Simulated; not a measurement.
# GdMnO3: what a guessed cell relaxes into, part 4 of 4

Where does this trial cell of GdMnO3 go when cell and atoms are let free?

DFT PBE, scalar-relativistic, plane waves, PAW. The steps go on from the part before.

**5. Changed: mp_grid.shift [0.5, 0.5, 0.5], dispersion d4**

File input.yaml:

```yaml
crystal:
  lattice:
    - [3.8352152308, 0.0, 0.0]
    - [0.0, 3.8352152308, 0.0]
    - [0.0, 0.0, 3.8352152308]
  atoms:
    - { symbol: Gd, position: [0.5, 0.5, 0.5], spin: 7.45 }
    - { symbol: Mn, position: [0.0, 0.0, 0.0], spin: 3.1 }
    - { symbol: O, position: [0.0, 0.5, 0.0] }
    - { symbol: O, position: [0.5, 0.0, 0.0] }
    - { symbol: O, position: [0.0, 0.0, 0.5] }
basis:
  ecutwfc: 420
kpoints:
  mp_grid: { grid: [10, 10, 10], shift: [0.5, 0.5, 0.5] }
hamiltonian:
  xc: pbe
  dispersion: d4
scf:
  occupations: { method: gaussian, width: 0.1 }
output:
  forces: true
  eigenvalues: true
  stress: true
magnetization:
  spin_polarized: true
```

Launch:

```
dft run input.yaml --threads 1 --pin off --max-ram 2048MiB --backend cpu --events-out ev --progress --plain --runs-dir out
```

Output:

```text
Warning: RAYON_NUM_THREADS=1 ignored (pool sized by the plan → 1); use --threads N
Engine: dft, aarch64-unknown-linux-gnu
Pseudopotentials: kind: paw
Pseudopotential: Gd, paw, valence charge 18, recommended cutoff 420 eV (normal), Gd.paw
Pseudopotential: Mn, paw, valence charge 15, recommended cutoff 420 eV (normal), Mn.paw
Pseudopotential: O, paw, valence charge 6, recommended cutoff 420 eV (normal), O.paw
Functional definition: PBE
  parameter kappa = 0.804
  parameter beta = 0.06672455060314922
  exchange = pbe_x(kappa = kappa, mu = beta*pi^2/3)
  correlation = pbe_c(beta = beta)
Crystal: 5 atoms, lattice volume = 56.412 Å³
Basis set: ecut = 420 eV, 1141 PW (Γ), exchange–correlation on 54×54×54 points (8 copies of the dense FFT grid, shifted against one another)
Bands: 37, of which v1, the nominal top of the filled ones, is band 26 counted from 1 (25 counted from 0)
Symmetry: 48 space group operations
Space group: Pm-3m (ITA 221), of the structure as read, at distance tolerance 3.8e-5 Å
Magnetic group: BNS 221.92 (UNI 1594), of the structure as read, at distance tolerance 3.8e-5 Å
k-points: 35 of 1000
Non-local potential: Gd, projectors of the file, l = 0: 3, l = 1: 2, l = 2: 2, l = 3: 3
Non-local potential: Mn, projectors of the file, l = 0: 3, l = 1: 2, l = 2: 3, l = 3: 1
Non-local potential: O, projectors of the file, l = 0: 2, l = 1: 2, l = 2: 1
PAW form: soft (Blöchl's): semilocal exchange-correlation on the pseudo side does not see the compensation charge
PAW one-centre angular grid: Gd, 590 points (default); XC on 64 Gauss nodes
PAW one-centre angular grid: Mn, 590 points (default); XC on 64 Gauss nodes
PAW one-centre angular grid: O, 110 points (default); XC on 64 Gauss nodes
Initial density: superposition of atomic densities (chi_scale 0.1, normalization cell, long waves kept (reshape's long-wave potential 0.00 eV rms))
Starting moments: Σ|m| = 10.55 μB on 2 of 5 sites
Initial wavefunctions: pseudopotential atomic-orbital guess
Functional: x = pbe(κ = 0.804, μ = 0.2195149727645171), c = pbe(β = 0.06672455060314922)
SCF iter   1: F=—  HF=-14939.540650 eV  |F-HF|=—  |Δ(HF+E_count)|=         —  Δρ=6.36e-2 (↑6.36e-2 ↓4.44e-2)  dr2=4.10e0  dr2_m=6.03e-1  M=10.054 μB ∫|m|=10.210 μB  β_m=0.30  ethr=3.10e-3  ⟨swp⟩=5.4  Hψ=8592  notcnv=0
Mixer restart at iter 1: flushing history
preconditioner: auto → Kerker (q_TF=auto, 2.683 Å⁻¹)  [metal: Δε(μ)=0.014 eV  Ē_g=11.449 eV  σ=0.100 eV  W_gap=0.08  n_scr=18 (ndim 8)  ℏωp=31.7 eV  f_vac=0.000  D(μ)=8.69/eV (n_scr^D=146)]
spin=Collinear: Kerker preconditioning applied to the charge; magnetization (m = ρ↑ − ρ↓) channel mixes plain (no charge-response kernel on spin).
SCF iter   2: F=—  HF=-14939.120078 eV  |F-HF|=—  |Δ(HF+E_count)|=   4.21e-1  Δρ=4.15e-2 (↑4.15e-2 ↓2.71e-2)  dr2=1.15e0  dr2_m=3.62e-1  M=10.181 μB ∫|m|=10.310 μB  β_m=0.45  ethr=3.10e-3  ⟨swp⟩=2.8  Hψ=4691  notcnv=0  defer=231
SCF iter   3: F=—  HF=-14939.207256 eV  |F-HF|=—  |Δ(HF+E_count)|=   8.72e-2  Δρ=1.64e-2 (↑1.64e-2 ↓1.05e-2)  dr2=2.11e-1  dr2_m=4.97e-2  M=10.242 μB ∫|m|=10.351 μB  β_m=0.55  ethr=2.26e-3  ⟨swp⟩=2.1  Hψ=3949  notcnv=0  defer=230
SCF iter   4: F=—  HF=-14939.313042 eV  |F-HF|=—  |Δ(HF+E_count)|=   1.06e-1  Δρ=9.21e-3 (↑4.33e-3 ↓9.21e-3)  dr2=6.20e-2  dr2_m=1.36e-2  M=10.263 μB ∫|m|=10.362 μB  β_m=0.78  ethr=4.13e-4  ⟨swp⟩=2.4  Hψ=5100  notcnv=0  defer=226
SCF iter   5: F=—  HF=-14939.405706 eV  |F-HF|=—  |Δ(HF+E_count)|=   9.27e-2  Δρ=5.46e-3 (↑4.39e-3 ↓5.46e-3)  dr2=4.41e-2  dr2_m=4.34e-3  M=10.267 μB ∫|m|=10.359 μB  β_m=0.89  ethr=1.22e-4  ⟨swp⟩=2.4  Hψ=4760  notcnv=0  defer=224
SCF iter   6: F=—  HF=-14939.411971 eV  |F-HF|=—  |Δ(HF+E_count)|=   6.27e-3  Δρ=3.36e-3 (↑3.36e-3 ↓2.17e-3)  dr2=1.90e-2  dr2_m=8.63e-4  M=10.271 μB ∫|m|=10.362 μB  β_m=0.86  ethr=8.64e-5  ⟨swp⟩=2.1  Hψ=5167  notcnv=0  defer=210
SCF iter   7: F=—  HF=-14939.407988 eV  |F-HF|=—  |Δ(HF+E_count)|=   3.98e-3  Δρ=1.41e-3 (↑1.41e-3 ↓1.01e-3)  dr2=2.35e-3  dr2_m=5.81e-5  M=10.267 μB ∫|m|=10.358 μB  β_m=0.77  ethr=3.72e-5  ⟨swp⟩=2.1  Hψ=4570  notcnv=0  defer=205
SCF iter   8: F=—  HF=-14939.408286 eV  |F-HF|=—  |Δ(HF+E_count)|=   2.98e-4  Δρ=4.49e-4 (↑4.49e-4 ↓3.69e-4)  dr2=6.12e-4  dr2_m=2.34e-5  M=10.268 μB ∫|m|=10.360 μB  β_m=0.88  ethr=4.60e-6  ⟨swp⟩=2.0  Hψ=5103  notcnv=0  defer=203
SCF iter   9: F=—  HF=-14939.408287 eV  |F-HF|=—  |Δ(HF+E_count)|=   1.61e-6  Δρ=4.49e-4 (↑1.55e-4 ↓4.49e-4)  dr2=1.25e-4  dr2_m=2.46e-5  M=10.267 μB ∫|m|=10.359 μB  β_m=0.94  ethr=1.20e-6  ⟨swp⟩=2.7  Hψ=4105  notcnv=0  defer=203
SCF iter  10: F=—  HF=-14939.408378 eV  |F-HF|=—  |Δ(HF+E_count)|=   9.07e-5  Δρ=8.52e-5 (↑5.32e-5 ↓8.52e-5)  dr2=8.82e-6  dr2_m=5.78e-7  M=10.268 μB ∫|m|=10.360 μB  β_m=0.97  ethr=2.45e-7  ⟨swp⟩=2.0  Hψ=4236  notcnv=0  defer=203
SCF iter  11: F=—  HF=-14948.092352 eV  |F-HF|=—  |Δ(HF+E_count)|=         —  Δρ=3.22e-1 (↑3.22e-1 ↓3.08e-1)  dr2=8.05e-2  dr2_m=5.13e1  M=3.648 μB ∫|m|=9.924 μB  β_m=1.00  ethr=1.73e-8  ⟨swp⟩=2.0  Hψ=4386  notcnv=0  defer=203
Mixer restart at iter 11: flushing history
SCF iter  12: F=—  HF=-14939.549343 eV  |F-HF|=—  |Δ(HF+E_count)|=    8.54e0  Δρ=4.14e-2 (↑9.75e-3 ↓4.14e-2)  dr2=4.49e-1  dr2_m=3.22e-1  M=3.457 μB ∫|m|=10.272 μB  β_m=0.97  ethr=9.80e-5  ⟨swp⟩=3.4  Hψ=6421  notcnv=0  defer=203
SCF iter  13: F=—  HF=-14939.536566 eV  |F-HF|=—  |Δ(HF+E_count)|=   1.28e-2  Δρ=2.48e-2 (↑1.50e-2 ↓2.48e-2)  dr2=5.85e-1  dr2_m=1.55e-2  M=3.443 μB ∫|m|=10.241 μB  β_m=0.78  ethr=9.80e-5  ⟨swp⟩=3.6  Hψ=6702  notcnv=0  defer=176
SCF iter  14: F=—  HF=-14939.389059 eV  |F-HF|=—  |Δ(HF+E_count)|=   1.48e-1  Δρ=5.24e-3 (↑3.44e-3 ↓5.24e-3)  dr2=4.22e-3  dr2_m=8.45e-3  M=3.411 μB ∫|m|=10.303 μB  β_m=0.86  ethr=9.80e-5  ⟨swp⟩=3.0  Hψ=5920  notcnv=0  defer=177
SCF iter  15: F=—  HF=-14939.388748 eV  |F-HF|=—  |Δ(HF+E_count)|=   3.11e-4  Δρ=2.38e-3 (↑2.34e-3 ↓2.38e-3)  dr2=3.40e-3  dr2_m=1.99e-3  M=3.368 μB ∫|m|=10.326 μB  β_m=0.85  ethr=8.28e-6  ⟨swp⟩=2.0  Hψ=5005  notcnv=0  defer=178
SCF iter  16: F=—  HF=-14939.388695 eV  |F-HF|=—  |Δ(HF+E_count)|=   5.25e-5  Δρ=5.72e-4 (↑5.72e-4 ↓4.62e-4)  dr2=7.18e-4  dr2_m=5.30e-5  M=3.360 μB ∫|m|=10.331 μB  β_m=0.87  ethr=6.68e-6  ⟨swp⟩=2.0  Hψ=4363  notcnv=0  defer=180
SCF iter  17: F=—  HF=-14939.388368 eV  |F-HF|=—  |Δ(HF+E_count)|=         —  Δρ=5.84e-4 (↑5.84e-4 ↓5.73e-4)  dr2=7.44e-4  dr2_m=3.58e-5  M=3.353 μB ∫|m|=10.331 μB  ethr=1.41e-6  ⟨swp⟩=2.2  Hψ=4393  notcnv=0  defer=174
Mixer restart at iter 17: flushing history
SCF iter  18: F=—  HF=-14939.407932 eV  |F-HF|=—  |Δ(HF+E_count)|=         —  Δρ=4.31e-5 (↑3.51e-5 ↓4.31e-5)  dr2=2.97e-6  dr2_m=1.12e-7  M=10.268 μB ∫|m|=10.360 μB  β_m=0.87  ethr=1.73e-8  ⟨swp⟩=4.1  Hψ=5353  notcnv=0  defer=79
SCF iter  19: F=—  HF=-14939.407933 eV  |F-HF|=—  |Δ(HF+E_count)|=   1.13e-6  Δρ=3.71e-5 (↑3.71e-5 ↓3.04e-5)  dr2=1.81e-6  dr2_m=1.64e-8  M=10.268 μB ∫|m|=10.360 μB  β_m=0.65  ethr=5.82e-9  ⟨swp⟩=2.1  Hψ=4749  notcnv=0  defer=80
SCF iter  20: F=—  HF=-14939.407932 eV  |F-HF|=—  |Δ(HF+E_count)|=   1.40e-6  Δρ=9.86e-6 (↑9.86e-6 ↓8.94e-6)  dr2=1.24e-7  dr2_m=7.79e-9  M=10.268 μB ∫|m|=10.360 μB  β_m=0.83  ethr=3.55e-9  ⟨swp⟩=2.0  Hψ=4073  notcnv=0  defer=79
SCF iter  21: F=—  HF=-14939.407932 eV  |F-HF|=—  |Δ(HF+E_count)|=   4.53e-8  Δρ=4.18e-6 (↑4.18e-6 ↓3.93e-6)  dr2=2.68e-8  dr2_m=2.44e-10  M=10.268 μB ∫|m|=10.360 μB  β_m=0.76  ethr=2.43e-10  ⟨swp⟩=2.0  Hψ=3901  notcnv=0  defer=79
SCF iter  22: F=—  HF=-14939.407932 eV  |F-HF|=—  |Δ(HF+E_count)|=   6.71e-9  Δρ=1.99e-6 (↑1.65e-6 ↓1.99e-6)  dr2=3.10e-9  dr2_m=7.53e-10  M=10.268 μB ∫|m|=10.360 μB  β_m=0.88  ethr=5.25e-11  ⟨swp⟩=2.0  Hψ=3653  notcnv=0  defer=79
SCF iter  23: F=—  HF=-14939.407932 eV  |F-HF|=—  |Δ(HF+E_count)|=   6.50e-9  Δρ=2.11e-6 (↑9.53e-7 ↓2.11e-6)  dr2=4.88e-9  dr2_m=3.93e-10  M=10.268 μB ∫|m|=10.360 μB  β_m=0.94  ethr=6.08e-12  ⟨swp⟩=2.1  Hψ=4190  notcnv=0  defer=79
SCF iter  24: F=-14939.407932 eV  HF=-14939.407932 eV  |F-HF|=1.47e-8  |Δ(HF+E_count)|=   3.11e-9  Δρ=4.21e-6 (↑1.52e-6 ↓4.21e-6)  dr2=1.43e-8  dr2_m=2.63e-9  M=10.268 μB ∫|m|=10.360 μB  ethr=6.08e-12  ⟨swp⟩=6.5  Hψ=9010  notcnv=0
SCF 1 converged in 24 iterations: F = -14939.407932 eV  dr2 = 1.43e-8
SCF converged after 24 iterations
Magnetization: 10.2676 μB (30.6338 up, 20.3662 down)
Absolute magnetization: 10.3697 μB (∫|ρ↑−ρ↓|, with the PAW one-centre terms)
Spin contamination: 0.0381 ħ² per cell (⟨S²⟩ above its minimum at these occupations)
Per-site moments (μB) at R_I (Å): [(6.780391233265551, 1.1186615125160515), (2.7707226100079207, 0.7910131413525), (0.053659637314167404, 0.7910131413525), (0.0536596373141677, 0.7910131413525), (0.053659637314167494, 0.7910131413525)]
Free energy (F): -14939.407932 eV
Harris-Foulkes:  -14939.407932 eV  (|F-HF|=1.47e-8)
Internal energy: -14939.397209 eV  (E = F + TS)
E sigma→0 (E₀):  -14939.402570 eV
Entropy (-TS):   -0.010723 eV (-2.145 meV/atom)
Fermi energy:    15.234486 eV
--- Per-component energies (eV) ---
  E_band       = -150.499687
  E_kinetic    = 1223.922457
  E_local      = -4529.114763  (includes V_loc(G=0)·N_el)
  E_nonlocal   = 684.874143
  E_hartree    = 1830.156079
  E_xc         = -567.094587
  E_vxc        = -679.533413  (∫ρ·V_xc dr)
  E_paw        = -8226.379850  (= ΣΔE_a)
  E_vpaw       = -510.970022  (= ΣTr[D̂ρ^β])
  E_aug_tail   = 0.007281  (compensation charges beyond the density's cutoff)
  E_ewald      = -5354.512580
  E_disp       = -1.255388  (pairwise vdW)
  E_smearing   = -0.010723  (= −TS)
  E_closure    = 0.000000  (closes the sum)
  Σ components = -14939.407932   (vs F -14939.407932, Δ=0.00e0)
--- Forces (eV/Å), atoms counted from 1 ---
  atom   1  Gd     0.00000000    -0.00000000     0.00000000
  atom   2  Mn    -0.00000000     0.00000000    -0.00000000
  atom   3  O      0.00000000     0.00000000     0.00000000
  atom   4  O     -0.00000000    -0.00000000     0.00000000
  atom   5  O      0.00000000    -0.00000000     0.00000000
  max |Σ_I F_I| component: 1.50e-29 eV/Å
--- Stress (GPa, compression-positive) ---
       -4.273198       0.000000      -0.000000
        0.000000      -4.273198       0.000000
        0.000000       0.000000      -4.273198
  P = ⅓ Tr σ = -4.2732 GPa (-42.732 kbar)
--- Band table (eV; the first three rows and the last of 70) ---
  k-point 0 ↑: bands = ["-66.8388", "-35.5821", "-35.5821", "-35.5821", "-30.4799", "-7.8725", "-7.8535", "-7.8535", "-5.2648", "-3.7723", "-3.7723", "8.7597", "8.8472", "8.8472", "10.0102", "10.0102", "10.0455", "10.4886", "10.4894", "10.4894", "10.5342", "11.3432", "11.3432", "11.6276", "11.7985", "12.0342", "12.0342", "12.2621", "12.2621", "12.3085", "14.0097", "14.0097", "16.0399", "16.0399", "17.9775", "18.4435", "18.4435"]
  k-point 1 ↑: bands = ["-66.8388", "-35.5831", "-35.5820", "-35.5820", "-30.4779", "-7.9748", "-7.8545", "-7.8474", "-5.1044", "-3.7643", "-3.7553", "8.5459", "8.8358", "8.8476", "9.9252", "9.9401", "10.0574", "10.4300", "10.4709", "10.4729", "10.5248", "10.9457", "10.9744", "11.4130", "11.5806", "11.6295", "11.9316", "12.2369", "12.6935", "12.7085", "14.0182", "14.6689", "16.3598", "16.4670", "18.3422", "18.4588", "18.7479"]
  k-point 2 ↑: bands = ["-66.8388", "-35.5848", "-35.5819", "-35.5819", "-30.4748", "-8.1345", "-7.8447", "-7.8374", "-4.8378", "-3.7515", "-3.7510", "8.2193", "8.8227", "8.8564", "9.7359", "9.7425", "10.0738", "10.3305", "10.4384", "10.4412", "10.5073", "10.6189", "10.6771", "10.9132", "11.1947", "11.5229", "11.8135", "12.2038", "13.1748", "13.1878", "14.0242", "15.3531", "16.9260", "17.1101", "18.3995", "18.9936", "19.2336"]
  k-point 34 ↓: bands = ["-63.2961", "-32.1382", "-32.1382", "-32.1382", "-27.4274", "-5.9185", "-5.8904", "-5.8904", "-3.7453", "-3.7438", "-3.7438", "7.1817", "8.9071", "8.9082", "8.9082", "8.9795", "8.9795", "12.5910", "12.5910", "12.6426", "15.4377", "15.4377", "15.4427", "15.4816", "15.7343", "15.7343", "15.7600", "17.0512", "17.0602", "17.0602", "18.5407", "18.5541", "18.5541", "19.8810", "19.8810", "20.7631", "20.7631"]
```

Run time: 43 s. Hardware: 1 thread of Arm Neoverse N1, shared host; peak memory 0.48 GiB.

```csv
run,ending,energy change,pressure (GPa),gap (eV),abs. moment (μB),force (eV/Å),cycles,time
step 4,converged,0,0.0,0.00,10.48,0.00,-,3.1 min
variant,converged,-251.7 meV/atom (offset of the dispersion model),-4.3,0.00,10.37,0.00,24,43 s
```

Changing the k-point mesh and dispersion term moves the energy by -251.7 meV/atom, and the pressure goes from 0.0 to -4.3 GPa and the absolute moment goes from 10.48 to 10.37 μB.

**6. Summary of results**

What follows sums up all 4 parts. Changes of volume or cell count from the first structure of part 1.

| quantity | value |
| --- | --- |
| symmetry at the end (tolerance 0.05 Å) | space group Pm-3m (No. 221) |
| conventional cell | a = 3.835 Å, b = 3.835 Å, c = 3.835 Å, α = 90.00°, β = 90.00°, γ = 90.00° |
| volume | 11.28 Å³/atom |
| energy over the elements (uncorrected; H, N, O, F and Cl as molecules) | -2.43 eV/atom |
| gap on the mesh | none (metal) |
| total moment | 10.38 μB/cell |

The space group Pm-3m (No. 221) is kept, and the volume per atom shrinks by 3.5 % from the first guess. A negative formation energy is needed for stability but isn't enough; other structures and compounds were not set against it here. No finished test with a distortion of lower symmetry is shown, so the end may be a saddle point. Spin-orbit coupling is left out for Gd. Without a U such compounds often come out metallic though many are antiferromagnetic insulators. The open f shell has no Hubbard U here, which places its levels poorly. 
